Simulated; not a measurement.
# Ionisation energy and size from Ag⁺ to Xe⁺

How do ionisation energy and radius run along this set of elements? Each needs two runs, the species and its ion; the difference of their energies is the Δ-SCF value.

Program: a radial shooting solver on a logarithmic mesh, Libxc functionals. Level of theory: Dirac Kohn-Sham, PBEsol, spin-unpolarised, spherical densities, finite nucleus; open shells fill j = l - 1/2 first. These are calculated values, not measurements, unless marked.

## 1. The atom as given

| Property | Result |
| --- | --- |
| species | Ag⁺, Cd⁺, In⁺, Sn⁺, Sb⁺, Te⁺, I⁺, Xe⁺ |
| runs | 16, each species and its next ion |

## 2. Ag⁺, [Kr] 4d10

Input:

```text
Z 47
configuration [Kr] 4d10
relativity Dirac
functional pbe_sol,pbe_sol
spin unpolarised
j_filling energy
nucleus finite rms 4.5454 fm
c 137.035999084
```

## 3. Ag²⁺, [Kr] 4d9

Input: that of step 2 with these lines changed.

```diff
@@ -1,3 +1,3 @@
 Z 47
-configuration [Kr] 4d10
+configuration [Kr] 4d9
 relativity Dirac
```

## 4. Cd⁺, [Kr] 4d10 5s1

Input:

```text
Z 48
configuration [Kr] 4d10 5s1
relativity Dirac
functional pbe_sol,pbe_sol
spin unpolarised
j_filling energy
nucleus finite rms 4.6087 fm
c 137.035999084
```

## 5. Cd²⁺, [Kr] 4d10

Input: that of step 4 with these lines changed.

```diff
@@ -1,3 +1,3 @@
 Z 48
-configuration [Kr] 4d10 5s1
+configuration [Kr] 4d10
 relativity Dirac
```

## 6. In⁺, [Kr] 4d10 5s2

Input:

```text
Z 49
configuration [Kr] 4d10 5s2
relativity Dirac
functional pbe_sol,pbe_sol
spin unpolarised
j_filling energy
nucleus finite rms 4.6156 fm
c 137.035999084
```

## 7. In²⁺, [Kr] 4d10 5s1

Input: that of step 6 with these lines changed.

```diff
@@ -1,3 +1,3 @@
 Z 49
-configuration [Kr] 4d10 5s2
+configuration [Kr] 4d10 5s1
 relativity Dirac
```

## 8. Sn⁺, [Kr] 4d10 5s2 5p1

Input:

```text
Z 50
configuration [Kr] 4d10 5s2 5p1
relativity Dirac
functional pbe_sol,pbe_sol
spin unpolarised
j_filling energy
nucleus finite rms 4.6519 fm
c 137.035999084
```

## 9. Sn²⁺, [Kr] 4d10 5s2

Input: that of step 8 with these lines changed.

```diff
@@ -1,3 +1,3 @@
 Z 50
-configuration [Kr] 4d10 5s2 5p1
+configuration [Kr] 4d10 5s2
 relativity Dirac
```

## 10. Sb⁺, [Kr] 4d10 5s2 5p2

Input:

```text
Z 51
configuration [Kr] 4d10 5s2 5p2
relativity Dirac
functional pbe_sol,pbe_sol
spin unpolarised
j_filling energy
nucleus finite rms 4.6802 fm
c 137.035999084
```

## 11. Sb²⁺, [Kr] 4d10 5s2 5p1

Input: that of step 10 with these lines changed.

```diff
@@ -1,3 +1,3 @@
 Z 51
-configuration [Kr] 4d10 5s2 5p2
+configuration [Kr] 4d10 5s2 5p1
 relativity Dirac
```

## 12. Te⁺, [Kr] 4d10 5s2 5p3

Input:

```text
Z 52
configuration [Kr] 4d10 5s2 5p3
relativity Dirac
functional pbe_sol,pbe_sol
spin unpolarised
j_filling energy
nucleus finite rms 4.7423 fm
c 137.035999084
```

## 13. Te²⁺, [Kr] 4d10 5s2 5p2

Input: that of step 12 with these lines changed.

```diff
@@ -1,3 +1,3 @@
 Z 52
-configuration [Kr] 4d10 5s2 5p3
+configuration [Kr] 4d10 5s2 5p2
 relativity Dirac
```

## 14. I⁺, [Kr] 4d10 5s2 5p4

Input:

```text
Z 53
configuration [Kr] 4d10 5s2 5p4
relativity Dirac
functional pbe_sol,pbe_sol
spin unpolarised
j_filling energy
nucleus finite rms 4.75 fm
c 137.035999084
```

## 15. I²⁺, [Kr] 4d10 5s2 5p3

Input: that of step 14 with these lines changed.

```diff
@@ -1,3 +1,3 @@
 Z 53
-configuration [Kr] 4d10 5s2 5p4
+configuration [Kr] 4d10 5s2 5p3
 relativity Dirac
```

## 16. Xe⁺, [Kr] 4d10 5s2 5p5

Input:

```text
Z 54
configuration [Kr] 4d10 5s2 5p5
relativity Dirac
functional pbe_sol,pbe_sol
spin unpolarised
j_filling energy
nucleus finite rms 4.7859 fm
c 137.035999084
```

## 17. Xe²⁺, [Kr] 4d10 5s2 5p4

Input: that of step 16 with these lines changed.

```diff
@@ -1,3 +1,3 @@
 Z 54
-configuration [Kr] 4d10 5s2 5p5
+configuration [Kr] 4d10 5s2 5p4
 relativity Dirac
```

What does the calculation give? Wanted: for each run, species; configuration; Δ-SCF; NIST; −ε(HOMO); its level; widest level; its <r>.

**Answer**, as computed:

| species | configuration | Δ-SCF (eV) | NIST (eV) | −ε(HOMO) (eV) | its level | widest level | its <r> (bohr) |
| --- | --- | --- | --- | --- | --- | --- | --- |
| Ag⁺ | [Kr] 4d10 | 21.868 | 21.484 (exp.) | 15.418 | 4d5/2 | 4d5/2 | 1.40 |
| Cd⁺ | [Kr] 4d10 5s1 | 17.097 | 16.908 (exp.) | 13.077 | 5s1/2 | 5s1/2 | 2.63 |
| In⁺ | [Kr] 4d10 5s2 | 19.278 | 18.870 (exp.) | 14.982 | 5s1/2 | 5s1/2 | 2.47 |
| Sn⁺ | [Kr] 4d10 5s2 5p1 | 14.378 | 14.633 (exp.) | 10.594 | 5p1/2 | 5p1/2 | 2.82 |
| Sb⁺ | [Kr] 4d10 5s2 5p2 | 16.434 | 16.63 (exp.) | 12.357 | 5p1/2 | 5p1/2 | 2.60 |
| Te⁺ | [Kr] 4d10 5s2 5p3 | 17.488 | 18.6 (exp.) | 13.283 | 5p3/2 | 5p3/2 | 2.51 |
| I⁺ | [Kr] 4d10 5s2 5p4 | 19.379 | 19.131 (exp.) | 14.919 | 5p3/2 | 5p3/2 | 2.35 |
| Xe⁺ | [Kr] 4d10 5s2 5p5 | 21.246 | 20.975 (semi-emp.) | 16.542 | 5p3/2 | 5p3/2 | 2.22 |

In words: Reference values: NIST Atomic Spectra Database (exp. measured, semi-emp. semi-empirical, theory a theoretical value adopted there). By these runs, which need not match the measured order, Ag⁺ holds its electron most tightly (21.868 eV) and Sn⁺ least (14.378 eV); the widest outer orbital is the 5p1/2 of Sn⁺. Against the measured or semi-empirical entries the Δ-SCF values err by -0.2 % on average (signed), at worst -6.0 % (Te⁺). Spin polarisation and multiplet splitting are left out, so open shells lie too high by an amount that depends on their filling.

**Sources of the measured values.**

From NIST Atomic Spectra Database: ionisation energy of Ag⁺ 21.4844 eV; ionisation energy of Cd⁺ 16.9083 eV; ionisation energy of In⁺ 18.8704 eV; ionisation energy of Sn⁺ 14.6331 eV; ionisation energy of Sb⁺ 16.626 ± 0.025 eV; ionisation energy of I⁺ 19.1313 eV.

Time and hardware: 16 timed runs behind this took 0.09 to 0.11 s of wall time each (median 0.1 s), on one thread (processor not recorded).
